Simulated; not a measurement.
**Trans-Hf(H2O)2Br4 (Br4H4HfO2): geometry, orbitals and charge**

Aim: characterise trans-Hf(H2O)2Br4 (Br4H4HfO2) as a singlet: its structure, frontier levels and distribution of charge.

Method: RKS PBE0-D4/def2-TZVP; program: unnamed code, Gaussian basis.

The runs, in order: a search for the lowest solution at PBE-D4/def2-SVP; a single point at PBE0-D4/def2-TZVP.

1 further run of the same task is left out (set aside as unsound or not needed). Runs told in other sessions of the task aren't counted.

## 1. The structure

The singlet was relaxed beforehand with B3LYP-D4/def2-SVP.

11 atoms, charge 0, spin multiplicity 1.

Atoms are counted from 1 here; the program's logs count them from 0.

Bond lengths: Br1–Hf5 2.593 Å, Br2–Hf5 2.587 Å, Br3–Hf5 2.589 Å, Br4–Hf5 2.590 Å, Hf5–O6 2.240 Å, Hf5–O7 2.241 Å, O6–H8 0.971 Å, O6–H9 0.971 Å, O7–H10 0.971 Å, O7–H11 0.971 Å. Angles: Br1–Hf5–Br2 153.5°, Br1–Hf5–Br3 93.0°, Br1–Hf5–Br4 93.0°, Br1–Hf5–O6 76.7°, Br1–Hf5–O7 101.3°, Br2–Hf5–Br3 93.0°, Br2–Hf5–Br4 93.0°, Br2–Hf5–O6 76.9°, Br2–Hf5–O7 105.2°, Br3–Hf5–Br4 153.5°, Br3–Hf5–O6 103.7°, Br3–Hf5–O7 76.8°, Br4–Hf5–O6 102.8°, Br4–Hf5–O7 76.7°, O6–Hf5–O7 177.9°, Hf5–O6–H8 123.6°, Hf5–O6–H9 123.3°, H8–O6–H9 113.1° and more.

Hf takes a core potential in the def2 sets. No spin-orbit coupling is included.

Bonds by kind at the end (by distance):

```
 bond  count  shortest (Å)  longest (Å)
Br–Hf      4         2.587        2.593
 Hf–O      2         2.240        2.241
  H–O      4         0.971        0.971
```

## 2. Searching for the lowest solution, PBE-D4/def2-SVP

start.molden holds the orbitals of an earlier run on this state, given as this run's starting guess.

File in.yaml:

```yaml
crystal:
  periodic: [false, false, false]
  atoms:
    - {symbol: Br, position_ang: [2.478239, -0.118731, 0.585651]}
    - {symbol: Br, position_ang: [-2.551416, 0.230810, 0.592708]}
    - {symbol: Br, position_ang: [0.126758, 2.475678, -0.780877]}
    - {symbol: Br, position_ang: [-0.220943, -2.539665, -0.407319]}
    - {symbol: Hf, position_ang: [-0.043314, 0.012636, -0.002397]}
    - {symbol: O, position_ang: [-0.025210, 0.161407, 2.232364]}
    - {symbol: O, position_ang: [0.018883, -0.159477, -2.236018]}
    - {symbol: H, position_ang: [-0.828500, 0.231496, 2.772590]}
    - {symbol: H, position_ang: [0.786963, 0.120466, 2.762445]}
    - {symbol: H, position_ang: [0.073447, -1.011813, -2.697856]}
    - {symbol: H, position_ang: [0.185082, 0.597192, -2.821291]}
basis:
  gaussian: {orbitals: def2-SVP, initial_orbitals: start.molden}
hamiltonian: {xc: pbe, dispersion: d4}
output: {orbitals: {seedname: orbitals}}
```

On the command line:

```console
$ dft run in.yaml --threads 4 --pin off --events-out ev --progress --plain --max-ram 4787MiB
```

Log:

```text
Functional definition: PBE
  name "PBE"
  cite "Perdew, Burke & Ernzerhof, Phys. Rev. Lett. 77, 3865 (1996) doi:10.1103/PhysRevLett.77.3865"
  parent pbe
  parameter kappa = 0.804
  parameter beta = 0.06672455060314922
  exchange = pbe_x(kappa = kappa, mu = beta*pi^2/3)
  correlation = pbe_c(beta = beta)
2212 factors; their error is unknown
mean field evaluation 1: about -285578.0820 eV, gradient 7.1e0 eV
mean field evaluation 2: about -285578.1795 eV, gradient 1.0e-1 eV
mean field evaluation 4: about -285577.9168 eV, gradient 1.8e-4 eV
mean field evaluation 8: about -285570.5719 eV, gradient 6.7e1 eV
mean field evaluation 16: about -285578.1799 eV, gradient 2.5e-2 eV
mean field -285577.91680105 eV, -10494.7948707743 hartree, gradient 1.0e-5 eV, S^2 0.000000; 1 other end points of the search recorded, 0 dependent functions left out
reference -285577.91687830 eV, -10494.7948736132 hartree; 86, 86 occupied and 122, 122 virtual orbitals, 2212 factors
Total energy: -285578.32856337 eV, -10494.8100027604 hartree
```

It took 7.5 s on 4 threads of Arm Neoverse V1, shared host.

Report: HOMO -6.19 eV, LUMO -2.52 eV.

## 3. Single point, PBE0-D4/def2-TZVP

Edit in.yaml of step 2 so:

```diff
@@ -15,4 +15,5 @@
 basis:
-  gaussian: {orbitals: def2-SVP, initial_orbitals: start.molden}
-hamiltonian: {xc: pbe, dispersion: d4}
+  gaussian: {orbitals: def2-TZVP, initial_orbitals: start.molden}
+hamiltonian: {xc: pbe0, dispersion: d4}
+scf: {omitted_lower_state_checks: [starts]}
 output: {orbitals: {seedname: orbitals}}
```

The command is unchanged.

Log:

```text
Functional definition: PBE0
  name "PBE0"
  cite "Adamo & Barone, J. Chem. Phys. 110, 6158 (1999) doi:10.1063/1.478522"
  cite "Perdew, Burke & Ernzerhof, Phys. Rev. Lett. 77, 3865 (1996) doi:10.1103/PhysRevLett.77.3865"
  parent pbe
  parameter a = 0.25
  parameter kappa = 0.804
  parameter beta = 0.06672455060314922
  exchange = (1 - a)*pbe_x(kappa = kappa, mu = beta*pi^2/3) + a*exact_x
  correlation = pbe_c(beta = beta)
these checks for a lower state are left out or cut short: starts
2523 factors; their error is unknown
mean field evaluation 1: about -285620.6145 eV, gradient 2.7e2 eV
mean field evaluation 2: about -285624.1911 eV, gradient 6.5e0 eV
mean field evaluation 4: about -285626.0995 eV, gradient 8.5e-1 eV
mean field evaluation 8: about -285626.1004 eV, gradient 1.3e-5 eV
mean field -285626.10042253 eV, -10496.5655862037 hartree, gradient 1.3e-5 eV, S^2 0.000000; 0 other end points of the search recorded, 0 dependent functions left out
reference -285626.10045784 eV, -10496.5655875013 hartree; 86, 86 occupied and 232, 232 virtual orbitals, 2523 factors
Total energy: -285626.46769094 eV, -10496.5790830688 hartree
Checks for a lower state left out: starts
```

Wall time 27 s (4 threads of Arm Neoverse V1, shared host); peak memory 1.9 GiB.

From the report: HOMO -7.56 eV, LUMO -1.88 eV.

Mulliken charges, from this run's orbitals:

```csv
atom,value (e)
Br1,-0.42
Br2,-0.42
Br3,-0.42
Br4,-0.42
Hf5,1.32
O6,-0.59
O7,-0.59
H8,0.38
H9,0.38
H10,0.38
H11,0.38
```

Largest Mayer bond orders: Br2–Hf5 0.93; Br3–Hf5 0.93; Br4–Hf5 0.92; Br1–Hf5 0.92; O6–H8 0.83; O6–H9 0.83; O7–H10 0.83; O7–H11 0.83; Hf5–O7 0.38; Hf5–O6 0.37.

## 4. Summary of results

| quantity | value |
| --- | --- |
| point group | Cs |
| near neighbours of the metal | Br 2.59, Br 2.59, Br 2.59, Br 2.59, O 2.24, O 2.24 Å |
| HOMO, LUMO at PBE0-D4/def2-TZVP | -7.56, -1.88 eV |
| charge on the metal (Mulliken, PBE0-D4/def2-TZVP) | +1.32 e |

**Reading.** The metal has 6 near neighbours by the distance rule, from 2.24 to 2.59 Å. No usable vibrations, so a minimum isn't proven. Whether this spin is the lowest isn't tested here. The point group is read from a loosely relaxed geometry; soft torsions can leave it below the true symmetry.
